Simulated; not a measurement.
# TiRh: what a guessed cell relaxes into, part 2 of 3

The task: take a trial cell of TiRh to zero force and stress, then test the end with a random kick.

DFT PBE, scalar-relativistic, plane waves, PAW. The steps go on from the part before.

## 7. Kicked and relaxed without symmetry

Atoms are moved at random (σ = 0.1 Å a coordinate) and the cell is strained at random (σ = 1.5 % a component).

Contents of input.yaml:

```yaml
crystal:
  lattice:
    - [3.1483501558, 0.0445011567, 0.0117707503]
    - [0.0445011567, 3.0269632791, 0.0227022804]
    - [0.0235415007, 0.0454045609, 6.3091786821]
  atoms:
    - { symbol: Ti, position: [0.516721293, 0.4800525572, 0.253439159] }
    - { symbol: Ti, position: [0.5029337029, 0.4851516186, 0.7376780137] }
    - { symbol: Rh, position: [-0.012759298, 0.9806746246, 0.5130830903] }
    - { symbol: Rh, position: [-0.0068956978, 0.0541211996, -0.004200263] }
basis:
  ecutwfc: 420
kpoints:
  mp_grid: { grid: [8, 8, 4] }
hamiltonian:
  xc: pbe
scf:
  occupations: { method: gaussian, width: 0.2 }
  lower_state_search: "off"
output:
  forces: true
  stress: true
  eigenvalues: true
relax:
  adjacent_minimum: "off"
  f_tol: 0.025
  max_steps: 60
  cell: { stress_tol: 0.25 }
```

Command:

```sh
dft run input.yaml --threads 1 --pin off --max-ram 2560MiB --backend cpu --events-out ev --progress --plain --runs-dir out
```

Standard output:

```text
Warning: RAYON_NUM_THREADS=1 ignored (pool sized by the plan → 1); use --threads N
Engine: dft, aarch64-unknown-linux-gnu
Pseudopotentials: kind: paw
Pseudopotential: Ti, paw, valence charge 12, recommended cutoff 420 eV (normal), Ti.paw
Pseudopotential: Rh, paw, valence charge 17, recommended cutoff 420 eV (normal), Rh.paw
Functional definition: PBE
  parameter kappa = 0.804
  parameter beta = 0.06672455060314922
  exchange = pbe_x(kappa = kappa, mu = beta*pi^2/3)
  correlation = pbe_c(beta = beta)
Crystal: 4 atoms, lattice volume = 60.110 Å³
Basis set: ecut = 420 eV, 1177 PW (Γ), exchange–correlation on 48×48×90 points (8 copies of the dense FFT grid, shifted against one another)
Bands: 35, of which v1, the nominal top of the filled ones, is band 29 counted from 1 (28 counted from 0)
Symmetry: 1 space group operations
Space group: P1 (ITA 1), of the structure as read, at distance tolerance 3.9e-5 Å
k-points: 132 of 256 (time reversal used)
Non-local potential: Ti, projectors of the file, l = 0: 3, l = 1: 2, l = 2: 3, l = 3: 1
Non-local potential: Rh, projectors of the file, l = 0: 3, l = 1: 2, l = 2: 2, l = 3: 1
PAW form: soft (Blöchl's): semilocal exchange-correlation on the pseudo side does not see the compensation charge
PAW one-centre angular grid: Ti, 590 points (default); XC on 64 Gauss nodes
PAW one-centre angular grid: Rh, 590 points (default); XC on 64 Gauss nodes
Initial density: superposition of atomic densities (neutral atoms: chi_scale 0, normalization atom), corrected by the library's trained network
Initial wavefunctions: pseudopotential atomic-orbital guess
Functional: x = pbe(κ = 0.804, μ = 0.2195149727645171), c = pbe(β = 0.06672455060314922)
SCF iter   1: F=—  HF=-17807.908680 eV  |F-HF|=—  |Δ(HF+E_count)|=         —  Δρ=6.08e-3  dr2=2.80e-2  ethr=1.77e-3  ⟨swp⟩=3.7  Hψ=13984  notcnv=0
preconditioner: auto → Kerker (q_TF=auto, 2.712 Å⁻¹)  [metal: Δε(μ)=0.002 eV  Ē_g=4.057 eV  σ=0.200 eV  W_gap=0.01  n_scr=16 (ndim 8)  ℏωp=24.4 eV  f_vac=0.000  D(μ)=5.09/eV (n_scr^D=54)]
SCF iter   2: F=—  HF=-17807.908606 eV  |F-HF|=—  |Δ(HF+E_count)|=   7.42e-5  Δρ=2.87e-3  dr2=5.95e-3  ethr=4.83e-5  ⟨swp⟩=1.1  Hψ=5696  notcnv=0
SCF iter   3: F=—  HF=-17807.908288 eV  |F-HF|=—  |Δ(HF+E_count)|=   3.18e-4  Δρ=4.59e-4  dr2=1.10e-4  ethr=1.03e-5  ⟨swp⟩=1.9  Hψ=5111  notcnv=0
SCF iter   4: F=—  HF=-17807.908293 eV  |F-HF|=—  |Δ(HF+E_count)|=   4.77e-6  Δρ=1.26e-4  dr2=1.26e-5  ethr=1.90e-7  ⟨swp⟩=2.0  Hψ=6357  notcnv=0
SCF iter   5: F=—  HF=-17807.908310 eV  |F-HF|=—  |Δ(HF+E_count)|=   1.73e-5  Δρ=3.64e-5  dr2=2.04e-6  ethr=2.18e-8  ⟨swp⟩=2.1  Hψ=6153  notcnv=0
SCF iter   6: F=—  HF=-17807.908310 eV  |F-HF|=—  |Δ(HF+E_count)|=   1.96e-7  Δρ=1.08e-5  dr2=1.81e-7  ethr=3.51e-9  ⟨swp⟩=1.6  Hψ=5005  notcnv=0
SCF iter   7: F=-17807.908310 eV  HF=-17807.908310 eV  |F-HF|=1.05e-8  |Δ(HF+E_count)|=   2.33e-8  Δρ=4.22e-6  dr2=1.44e-8  ethr=1.72e-10  ⟨swp⟩=4.3  Hψ=14357  notcnv=0
SCF 1 converged in 7 iterations: F = -17807.908310 eV  dr2 = 1.44e-8
relax step   1: F+E_penalty+E_count = -17807.90830979 eV  Δ(F+E_penalty+E_count) = +0.000e0 eV  max|allowed force component| = 8.881e-1 eV/Å  Δτ_max = 0.0000 Å  P = +2.065 GPa  Ω = 60.110 Å³  (7 SCF iters, dr2 threshold 1.00e-7 eV, accepted)
Crystal: 4 atoms, lattice volume = 59.763 Å³
Basis set: ecut = 420 eV, 1165 PW (Γ), exchange–correlation on 48×48×90 points (8 copies of the dense FFT grid, shifted against one another)
Initial density: handed on by an earlier stage of this run
Initial wavefunctions: those handed on with the density
iter 1 solved again at ethr=1.90e-3 eV; its pass at ethr=3.10e-3 eV (dr2=1.10e0 eV) is discarded
SCF iter   1: F=—  HF=-17808.118873 eV  |F-HF|=—  |Δ(HF+E_count)|=         —  Δρ=2.52e-2  dr2=1.11e0  ethr=1.90e-3  ⟨swp⟩=1.0  Hψ=24141  notcnv=0
preconditioner: auto → Kerker (q_TF=auto, 2.715 Å⁻¹)  [metal: Δε(μ)=0.004 eV  Ē_g=4.068 eV  σ=0.200 eV  W_gap=0.01  n_scr=16 (ndim 8)  ℏωp=24.5 eV  f_vac=0.000  D(μ)=5.20/eV (n_scr^D=56)]
SCF iter   2: F=—  HF=-17808.065754 eV  |F-HF|=—  |Δ(HF+E_count)|=   5.31e-2  Δρ=1.21e-2  dr2=3.49e-1  ethr=1.90e-3  ⟨swp⟩=1.0  Hψ=4620  notcnv=0
SCF iter   3: F=—  HF=-17808.034519 eV  |F-HF|=—  |Δ(HF+E_count)|=   3.12e-2  Δρ=3.07e-3  dr2=3.05e-2  ethr=6.02e-4  ⟨swp⟩=1.0  Hψ=4639  notcnv=0
SCF iter   4: F=—  HF=-17808.030631 eV  |F-HF|=—  |Δ(HF+E_count)|=   3.89e-3  Δρ=8.68e-4  dr2=7.63e-4  ethr=5.26e-5  ⟨swp⟩=1.4  Hψ=5586  notcnv=0
SCF iter   5: F=—  HF=-17808.030557 eV  |F-HF|=—  |Δ(HF+E_count)|=   7.44e-5  Δρ=3.69e-4  dr2=8.38e-5  ethr=1.32e-6  ⟨swp⟩=2.0  Hψ=6377  notcnv=0
SCF iter   6: F=—  HF=-17808.030524 eV  |F-HF|=—  |Δ(HF+E_count)|=   3.30e-5  Δρ=1.36e-4  dr2=4.01e-6  ethr=1.44e-7  ⟨swp⟩=2.7  Hψ=7949  notcnv=0
SCF iter   7: F=-17808.030523 eV  HF=-17808.030523 eV  |F-HF|=8.07e-8  |Δ(HF+E_count)|=   2.76e-7  Δρ=2.63e-5  dr2=2.49e-7  ethr=6.90e-10  ⟨swp⟩=5.9  Hψ=19711  notcnv=0
SCF 2 converged in 7 iterations: F = -17808.030523 eV  dr2 = 2.49e-7
relax step   2: F+E_penalty+E_count = -17808.03052341 eV  Δ(F+E_penalty+E_count) = -1.222e-1 eV  max|allowed force component| = 6.045e-1 eV/Å  Δτ_max = 0.1025 Å  P = +1.634 GPa  Ω = 59.763 Å³  energy of the carried Pulay correction = +1.385e-4 eV  (7 SCF iters, dr2 threshold 4.00e-7 eV, accepted)
Crystal: 4 atoms, lattice volume = 60.043 Å³
Basis set: ecut = 420 eV, 1151 PW (Γ), exchange–correlation on 48×48×90 points (8 copies of the dense FFT grid, shifted against one another)
iter 1 solved again at ethr=1.18e-4 eV; its pass at ethr=3.10e-3 eV (dr2=6.82e-2 eV) is discarded
SCF iter   1: F=—  HF=-17808.073574 eV  |F-HF|=—  |Δ(HF+E_count)|=         —  Δρ=9.61e-3  dr2=6.81e-2  ethr=1.18e-4  ⟨swp⟩=1.0  Hψ=22864  notcnv=0
preconditioner: auto → Kerker (q_TF=auto, 2.713 Å⁻¹)  [metal: Δε(μ)=0.005 eV  Ē_g=4.044 eV  σ=0.200 eV  W_gap=0.01  n_scr=16 (ndim 8)  ℏωp=24.4 eV  f_vac=0.000  D(μ)=4.75/eV (n_scr^D=54)]
SCF iter   2: F=—  HF=-17808.068859 eV  |F-HF|=—  |Δ(HF+E_count)|=   4.72e-3  Δρ=5.09e-3  dr2=2.28e-2  ethr=1.17e-4  ⟨swp⟩=1.0  Hψ=4620  notcnv=0
SCF iter   3: F=—  HF=-17808.066461 eV  |F-HF|=—  |Δ(HF+E_count)|=   2.40e-3  Δρ=9.56e-4  dr2=1.73e-3  ethr=3.93e-5  ⟨swp⟩=1.3  Hψ=4779  notcnv=0
SCF iter   4: F=—  HF=-17808.066266 eV  |F-HF|=—  |Δ(HF+E_count)|=   1.95e-4  Δρ=2.82e-4  dr2=1.02e-4  ethr=2.99e-6  ⟨swp⟩=2.1  Hψ=5555  notcnv=0
SCF iter   5: F=—  HF=-17808.066239 eV  |F-HF|=—  |Δ(HF+E_count)|=   2.69e-5  Δρ=1.31e-4  dr2=1.97e-5  ethr=1.75e-7  ⟨swp⟩=2.0  Hψ=6225  notcnv=0
SCF iter   6: F=—  HF=-17808.066236 eV  |F-HF|=—  |Δ(HF+E_count)|=   2.49e-6  Δρ=5.67e-5  dr2=7.43e-7  ethr=3.40e-8  ⟨swp⟩=2.5  Hψ=6751  notcnv=0
SCF iter   7: F=-17808.066236 eV  HF=-17808.066236 eV  |F-HF|=7.90e-8  |Δ(HF+E_count)|=   4.19e-8  Δρ=1.20e-5  dr2=1.19e-7  ethr=6.90e-10  ⟨swp⟩=5.9  Hψ=19258  notcnv=0
SCF 3 converged in 7 iterations: F = -17808.066236 eV  dr2 = 1.19e-7
relax step   3: F+E_penalty+E_count = -17808.06623616 eV  Δ(F+E_penalty+E_count) = -3.571e-2 eV  max|allowed force component| = 2.783e-1 eV/Å  Δτ_max = 0.0451 Å  P = +0.324 GPa  Ω = 60.043 Å³  energy of the carried Pulay correction = +2.650e-5 eV  (7 SCF iters, dr2 threshold 4.00e-7 eV, accepted)
Crystal: 4 atoms, lattice volume = 60.164 Å³
Basis set: ecut = 420 eV, 1153 PW (Γ), exchange–correlation on 48×48×90 points (8 copies of the dense FFT grid, shifted against one another)
iter 1 solved again at ethr=5.76e-5 eV; its pass at ethr=3.10e-3 eV (dr2=3.34e-2 eV) is discarded
SCF iter   1: F=—  HF=-17808.082137 eV  |F-HF|=—  |Δ(HF+E_count)|=         —  Δρ=5.13e-3  dr2=3.45e-2  ethr=5.76e-5  ⟨swp⟩=1.3  Hψ=22114  notcnv=0
preconditioner: auto → Kerker (q_TF=auto, 2.712 Å⁻¹)  [metal: Δε(μ)=0.007 eV  Ē_g=4.035 eV  σ=0.200 eV  W_gap=0.02  n_scr=16 (ndim 8)  ℏωp=24.4 eV  f_vac=0.000  D(μ)=4.77/eV (n_scr^D=54)]
SCF iter   2: F=—  HF=-17808.080221 eV  |F-HF|=—  |Δ(HF+E_count)|=   1.92e-3  Δρ=2.58e-3  dr2=1.13e-2  ethr=5.76e-5  ⟨swp⟩=1.0  Hψ=4628  notcnv=0
SCF iter   3: F=—  HF=-17808.079104 eV  |F-HF|=—  |Δ(HF+E_count)|=   1.12e-3  Δρ=5.83e-4  dr2=1.07e-3  ethr=1.95e-5  ⟨swp⟩=1.2  Hψ=4670  notcnv=0
SCF iter   4: F=—  HF=-17808.078957 eV  |F-HF|=—  |Δ(HF+E_count)|=   1.47e-4  Δρ=1.97e-4  dr2=3.87e-5  ethr=1.84e-6  ⟨swp⟩=1.6  Hψ=4800  notcnv=0
SCF iter   5: F=—  HF=-17808.078944 eV  |F-HF|=—  |Δ(HF+E_count)|=   1.22e-5  Δρ=7.24e-5  dr2=6.90e-6  ethr=6.67e-8  ⟨swp⟩=2.1  Hψ=6259  notcnv=0
SCF iter   6: F=-17808.078944 eV  HF=-17808.078944 eV  |F-HF|=5.03e-8  |Δ(HF+E_count)|=   8.24e-7  Δρ=2.77e-5  dr2=1.69e-7  ethr=6.90e-10  ⟨swp⟩=4.8  Hψ=19397  notcnv=0
SCF 4 converged in 6 iterations: F = -17808.078944 eV  dr2 = 1.69e-7
relax step   4: F+E_penalty+E_count = -17808.07894358 eV  Δ(F+E_penalty+E_count) = -1.271e-2 eV  max|allowed force component| = 4.569e-2 eV/Å  Δτ_max = 0.0234 Å  P = -0.162 GPa  Ω = 60.164 Å³  energy of the carried Pulay correction = -2.179e-5 eV  (6 SCF iters, dr2 threshold 4.00e-7 eV, accepted)
Crystal: 4 atoms, lattice volume = 60.021 Å³
Basis set: ecut = 420 eV, 1149 PW (Γ), exchange–correlation on 48×48×90 points (8 copies of the dense FFT grid, shifted against one another)
iter 1 solved again at ethr=3.20e-6 eV; its pass at ethr=3.10e-3 eV (dr2=1.85e-3 eV) is discarded
SCF iter   1: F=—  HF=-17808.079997 eV  |F-HF|=—  |Δ(HF+E_count)|=         —  Δρ=1.99e-3  dr2=1.85e-3  ethr=3.20e-6  ⟨swp⟩=2.3  Hψ=20818  notcnv=0
preconditioner: auto → Kerker (q_TF=auto, 2.713 Å⁻¹)  [metal: Δε(μ)=0.005 eV  Ē_g=4.035 eV  σ=0.200 eV  W_gap=0.01  n_scr=16 (ndim 8)  ℏωp=24.4 eV  f_vac=0.000  D(μ)=4.76/eV (n_scr^D=54)]
SCF iter   2: F=—  HF=-17808.079806 eV  |F-HF|=—  |Δ(HF+E_count)|=   1.90e-4  Δρ=1.01e-3  dr2=4.18e-4  ethr=3.19e-6  ⟨swp⟩=1.0  Hψ=4620  notcnv=0
SCF iter   3: F=—  HF=-17808.079742 eV  |F-HF|=—  |Δ(HF+E_count)|=   6.44e-5  Δρ=2.21e-4  dr2=3.14e-5  ethr=7.22e-7  ⟨swp⟩=2.4  Hψ=7347  notcnv=0
SCF iter   4: F=—  HF=-17808.079735 eV  |F-HF|=—  |Δ(HF+E_count)|=   6.67e-6  Δρ=5.06e-5  dr2=2.08e-6  ethr=5.41e-8  ⟨swp⟩=2.5  Hψ=6141  notcnv=0
iter 5 did not close the SCF: its close was put off for the readings that it lacked (scf_convergence_deferred on its scf_iter line)
SCF iter   5: F=-17808.079735 eV  HF=-17808.079735 eV  |F-HF|=1.83e-7  |Δ(HF+E_count)|=   2.57e-7  Δρ=2.05e-5  dr2=2.62e-7  ethr=3.58e-9  ⟨swp⟩=2.0  Hψ=6326  notcnv=0
SCF iter   6: F=-17808.079735 eV  HF=-17808.079735 eV  |F-HF|=2.72e-8  |Δ(HF+E_count)|=   3.44e-8  Δρ=6.98e-6  dr2=3.33e-8  ethr=4.51e-10  ⟨swp⟩=3.4  Hψ=17297  notcnv=0
SCF 5 converged in 6 iterations: F = -17808.079735 eV  dr2 = 3.33e-8
relax step   5: F+E_penalty+E_count = -17808.07973509 eV  Δ(F+E_penalty+E_count) = -7.915e-4 eV  max|allowed force component| = 1.229e-2 eV/Å  Δτ_max = 0.0120 Å  P = +0.277 GPa  Ω = 60.021 Å³  energy of the carried Pulay correction = +3.550e-5 eV  (6 SCF iters, dr2 threshold 3.75e-7 eV, accepted)
Crystal: 4 atoms, lattice volume = 60.108 Å³
iter 1 solved again at ethr=1.36e-6 eV; its pass at ethr=3.10e-3 eV (dr2=7.89e-4 eV) is discarded
SCF iter   1: F=—  HF=-17808.079994 eV  |F-HF|=—  |Δ(HF+E_count)|=         —  Δρ=1.00e-3  dr2=5.96e-4  ethr=1.36e-6  ⟨swp⟩=2.2  Hψ=20809  notcnv=0
preconditioner: auto → Kerker (q_TF=auto, 2.712 Å⁻¹)  [metal: Δε(μ)=0.025 eV  Ē_g=4.036 eV  σ=0.200 eV  W_gap=0.07  n_scr=16 (ndim 8)  ℏωp=24.4 eV  f_vac=0.000  D(μ)=4.73/eV (n_scr^D=54)]
SCF iter   2: F=—  HF=-17808.079940 eV  |F-HF|=—  |Δ(HF+E_count)|=   5.44e-5  Δρ=4.75e-4  dr2=1.21e-4  ethr=1.03e-6  ⟨swp⟩=1.1  Hψ=4627  notcnv=0
SCF iter   3: F=—  HF=-17808.079918 eV  |F-HF|=—  |Δ(HF+E_count)|=   2.20e-5  Δρ=1.07e-4  dr2=7.93e-6  ethr=2.09e-7  ⟨swp⟩=1.3  Hψ=4717  notcnv=0
SCF iter   4: F=—  HF=-17808.079917 eV  |F-HF|=—  |Δ(HF+E_count)|=   1.09e-6  Δρ=2.62e-5  dr2=6.95e-7  ethr=1.37e-8  ⟨swp⟩=1.5  Hψ=4843  notcnv=0
iter 5 did not close the SCF: its close was put off for the readings that it lacked (scf_convergence_deferred on its scf_iter line)
SCF iter   5: F=-17808.079916 eV  HF=-17808.079916 eV  |F-HF|=9.51e-8  |Δ(HF+E_count)|=   1.27e-7  Δρ=9.85e-6  dr2=1.15e-7  ethr=1.20e-9  ⟨swp⟩=2.0  Hψ=6385  notcnv=0
SCF iter   6: F=-17808.079916 eV  HF=-17808.079916 eV  |F-HF|=1.26e-8  |Δ(HF+E_count)|=   1.89e-8  Δρ=3.35e-6  dr2=1.35e-8  ethr=1.99e-10  ⟨swp⟩=2.4  Hψ=14919  notcnv=0
the search or the solves at the SCF's close seem to have found levels that the self-consistency loop had missed (the run counts 1). By its estimate they hold under 1e-12 electrons; where the run keeps them, the occupations were computed again with them
SCF 6 converged in 6 iterations: F = -17808.079916 eV  dr2 = 1.35e-8
relax step   6: F+E_penalty+E_count = -17808.07991646 eV  Δ(F+E_penalty+E_count) = -1.814e-4 eV  max|allowed force component| = 9.152e-4 eV/Å  Δτ_max = 0.0020 Å  P = +0.005 GPa  Ω = 60.108 Å³  energy of the carried Pulay correction = +6.299e-7 eV  (6 SCF iters, dr2 threshold 3.26e-7 eV, accepted)
Basis set: ecut = 420 eV, 1151 PW (Γ), exchange–correlation on 48×40×90 points (8 copies of the dense FFT grid, shifted against one another)
Initial wavefunctions: pseudopotential atomic-orbital guess (no wavefunctions were taken with the density)
iter 1 solved again at ethr=2.96e-8 eV; its pass at ethr=3.10e-3 eV (dr2=1.72e-5 eV) is discarded
SCF iter   1: F=—  HF=-17808.079780 eV  |F-HF|=—  |Δ(HF+E_count)|=         —  Δρ=2.19e-4  dr2=1.02e-6  ethr=2.96e-8  ⟨swp⟩=3.1  Hψ=26942  notcnv=0
preconditioner: auto → Kerker (q_TF=auto, 2.712 Å⁻¹)  [metal: Δε(μ)=0.022 eV  Ē_g=4.033 eV  σ=0.200 eV  W_gap=0.06  n_scr=16 (ndim 8)  ℏωp=24.4 eV  f_vac=0.000  D(μ)=4.74/eV (n_scr^D=54)]
SCF iter   2: F=—  HF=-17808.079837 eV  |F-HF|=—  |Δ(HF+E_count)|=   5.72e-5  Δρ=1.10e-4  dr2=2.31e-7  ethr=1.76e-9  ⟨swp⟩=1.8  Hψ=7174  notcnv=0
SCF iter   3: F=—  HF=-17808.079853 eV  |F-HF|=—  |Δ(HF+E_count)|=   1.53e-5  Δρ=8.55e-6  dr2=4.60e-9  ethr=3.98e-10  ⟨swp⟩=2.5  Hψ=7488  notcnv=0
iter 4 did not close the SCF: its close was put off for the readings that it lacked (scf_convergence_deferred on its scf_iter line)
SCF iter   4: F=-17808.079853 eV  HF=-17808.079853 eV  |F-HF|=1.56e-10  |Δ(HF+E_count)|=   7.40e-8  Δρ=7.29e-7  dr2=3.42e-10  ethr=7.93e-12  ⟨swp⟩=2.6  Hψ=8113  notcnv=0
iter 5 did not close the SCF: its close was put off for the readings that it lacked (scf_convergence_deferred on its scf_iter line)
SCF iter   5: F=-17808.079853 eV  HF=-17808.079853 eV  |F-HF|=4.37e-11  |Δ(HF+E_count)|=  5.46e-11  Δρ=2.57e-7  dr2=7.80e-11  ethr=1.00e-12  ⟨swp⟩=1.0  Hψ=4620  notcnv=0
SCF iter   6: F=-17808.079853 eV  HF=-17808.079853 eV  |F-HF|=0.00e0  |Δ(HF+E_count)|=    0.00e0  Δρ=8.68e-8  dr2=5.41e-12  ethr=1.00e-12  ⟨swp⟩=2.0  Hψ=11518  notcnv=0
SCF 7 converged in 6 iterations: F = -17808.079853 eV  dr2 = 5.41e-12
relax step   7: F+E_penalty+E_count = -17808.07985262 eV  Δ(F+E_penalty+E_count) = +6.384e-5 eV  max|allowed force component| = 9.142e-4 eV/Å  Δτ_max = 0.0000 Å  P = +0.005 GPa  Ω = 60.108 Å³  stress off target by 2.40e-2 GPa  SCF on the basis re-selected at this cell (its energy is not comparable with the rows above)  (6 SCF iters)
basis re-selected at this cell: Δ(F+E_penalty+E_count) = +6.384e-5 eV, ΔP = -0.000 GPa vs the last step (what re-selecting the basis moved, of the pressure what is left beyond the Pulay correction that the steps carried, after the strain that the cell walked since its last selection, with what the two solves' SCF thresholds leave and, on support functions, any second-order correction that the steps lacked; it is no measure of the basis error at this ecutwfc). The dense FFT grid was sized anew with the basis: this SCF ran on 24×20×45 points, the steps before it on 24×24×45, so part of this shift can come from that change (see relax.cell in the input reference). This SCF's stress stands 2.40e-2 GPa from its target on what of the cell is left free (relax.cell.stress_tol is 2.50e-1 GPa) and its largest allowed force component is 9.14e-4 eV/Å (relax.f_tol is 2.50e-2 eV/Å): within both
SCF converged after 6 iterations
Free energy (F): -17808.079853 eV
Harris-Foulkes:  -17808.079853 eV  (|F-HF|=0.00e0)
Internal energy: -17807.985132 eV  (E = F + TS)
E sigma→0 (E₀):  -17808.032493 eV
Entropy (-TS):   -0.094720 eV (-23.680 meV/atom)
Fermi energy:    18.421554 eV
--- Per-component energies (eV) ---
  E_band       = -524.744954
  E_kinetic    = 1692.552619
  E_local      = -4968.201484  (includes V_loc(G=0)·N_el)
  E_nonlocal   = 723.322149
  E_hartree    = 1856.933408
  E_xc         = -640.554893
  E_vxc        = -803.429303  (∫ρ·V_xc dr)
  E_paw        = -9268.190080  (= ΣΔE_a)
  E_vpaw       = -882.857712  (= ΣTr[D̂ρ^β])
  E_aug_tail   = 0.001957  (compensation charges beyond the density's cutoff)
  E_ewald      = -7203.848808
  E_smearing   = -0.094720  (= −TS)
  E_closure    = 0.000000  (closes the sum)
  Σ components = -17808.079853   (vs F -17808.079853, Δ=0.00e0)
--- Forces (eV/Å), atoms counted from 1 ---
  atom   1  Ti     0.00052188     0.00061845    -0.00051474
  atom   2  Ti    -0.00053188    -0.00091418     0.00043878
  atom   3  Rh     0.00017795     0.00020261     0.00012164
  atom   4  Rh    -0.00016788     0.00009309    -0.00004570
  max |Σ_I F_I| component: 6.99e-8 eV/Å
--- Stress (GPa, compression-positive) ---
        0.022019       0.000066       0.000143
        0.000066       0.015588       0.000982
        0.000143       0.000982      -0.023982
  P = ⅓ Tr σ = 0.0045 GPa (0.045 kbar)
--- Band table (eV; the first three rows and the last of 132) ---
  k-point 0: bands = ["-60.4392", "-60.4352", "-39.0935", "-39.0836", "-28.3659", "-28.3099", "-28.3087", "-28.3007", "-28.2848", "-28.2780", "-15.4305", "-15.2625", "-15.2608", "-15.2602", "-15.1744", "-15.1715", "10.9706", "13.2575", "13.3189", "13.5695", "14.4428", "14.7870", "15.7379", "15.7989", "16.1409", "16.3008", "16.3187", "16.8672", "17.2550", "18.6065", "18.6310", "18.8634", "19.1476", "19.5381", "20.0761"]
  k-point 1: bands = ["-60.4386", "-60.4358", "-39.0920", "-39.0851", "-28.3578", "-28.3181", "-28.3076", "-28.3019", "-28.2838", "-28.2790", "-15.4062", "-15.2874", "-15.2607", "-15.2603", "-15.1740", "-15.1719", "11.2571", "13.0537", "13.4206", "13.4573", "14.1955", "14.4766", "15.7367", "15.7815", "16.1588", "16.2723", "16.3871", "16.7717", "17.5666", "18.6995", "18.8935", "19.1017", "19.3592", "19.5222", "20.2102"]
  k-point 2: bands = ["-60.4373", "-60.4371", "-39.0886", "-39.0885", "-28.3381", "-28.3380", "-28.3048", "-28.3047", "-28.2815", "-28.2813", "-15.3471", "-15.3471", "-15.2605", "-15.2605", "-15.1730", "-15.1729", "12.0463", "12.0465", "13.7625", "13.7628", "13.9174", "13.9176", "15.7500", "15.7502", "16.2102", "16.2104", "16.5662", "16.5665", "18.1951", "18.1952", "19.4810", "19.4811", "19.5956", "19.5957", "19.9165"]
  k-point 131: bands = ["-60.4226", "-60.4225", "-39.0412", "-39.0412", "-28.4219", "-28.4218", "-28.3588", "-28.3586", "-28.3201", "-28.3199", "-15.4523", "-15.4523", "-15.3785", "-15.3785", "-15.3048", "-15.3048", "13.7053", "13.7055", "14.4492", "14.4493", "14.5689", "14.5691", "14.6269", "14.6270", "17.5600", "17.5601", "17.6432", "17.6434", "17.7315", "17.7316", "18.5897", "18.5898", "20.2141", "20.2143", "20.9814"]
--- Relaxed structure (6 steps of the walk, 6 accepted, 1 SCFs on fresh bases) ---
  F+E_penalty+E_count = -17808.07985262 eV   max|allowed force component| = 9.142e-4 eV/Å   (the final SCF, on the basis selected at the relaxed cell)
  cell:  # Å, volume = 60.1080 Å³
    - [3.1797072502450954, -0.0016158962235200583, 1.3710869980405535e-5]
    - [0.0015022908541985644, 2.9633136329252245, 0.0007715196321562527]
    - [-4.478289341759353e-5, -0.001773978931820977, 6.379215441469387]
  atoms:
    - { symbol: Ti, position: [0.49996816725172216, 0.4999302422853099, 0.2500060028720267] }
    - { symbol: Ti, position: [0.5000321893438281, 0.5000845302440303, 0.7499953752889862] }
    - { symbol: Rh, position: [-2.4119905544806448e-5, 0.9999868376671237, 0.4999964652501516] }
    - { symbol: Rh, position: [2.3763409994399866e-5, -1.6101964634171614e-6, 2.156588835580566e-6] }
```

Run time: 4 min. Hardware: 1 thread of Arm Neoverse V1, shared host; peak memory 0.46 GiB.

Relaxation path:

| step | E - E(step 1) (eV/cell) | largest force component (eV/Å) | pressure (GPa) | volume (Å³) |
| --- | --- | --- | --- | --- |
| 1 | 0.0000 | 0.8881 | 2.06 | 60.11 |
| 2 | -0.1222 | 0.6045 | 1.63 | 59.76 |
| 3 | -0.1579 | 0.2783 | 0.32 | 60.04 |
| 4 | -0.1706 | 0.0457 | -0.16 | 60.16 |
| 5 | -0.1714 | 0.0123 | 0.28 | 60.02 |
| 6 | -0.1716 | 0.0009 | 0.00 | 60.11 |
| 7 | -0.1715 | 0.0009 | 0.00 | 60.11 |

Step 1 is the start. Step 7 repeats the geometry before it on a plane-wave basis chosen anew for that cell, so its energy need not be comparable with the rows above.

|  | before | after | change |
| --- | --- | --- | --- |
| a (Å) | 3.149 | 3.180 | +1.0 % |
| b (Å) | 3.027 | 2.963 | -2.1 % |
| c (Å) | 6.309 | 6.379 | +1.1 % |
| α (°) | 89.15 | 90.00 | +0.9 % |
| β (°) | 89.57 | 90.00 | +0.5 % |
| γ (°) | 88.35 | 90.00 | +1.9 % |
| volume (Å³/atom) | 15.03 | 15.03 | 0.0 % |
| shortest distance (Å) | 2.543 | 2.695 | +6.0 % |
| space group (0.01 Å) | P1 | P4/mmm | changed |

Against the unmoved cell on the same mesh the energy changed by -4.2 meV/atom and the volume by -0.1 %. At a tolerance of 0.1 Å, which suits this loose relaxation, its space group is P4/mmm. The end is relaxed again on a finer mesh, to see whether the gain is real. In a metal a coarse mesh leaves noise of tens of meV/atom between unlike cells.

(Part 2 of 3 ends here.)
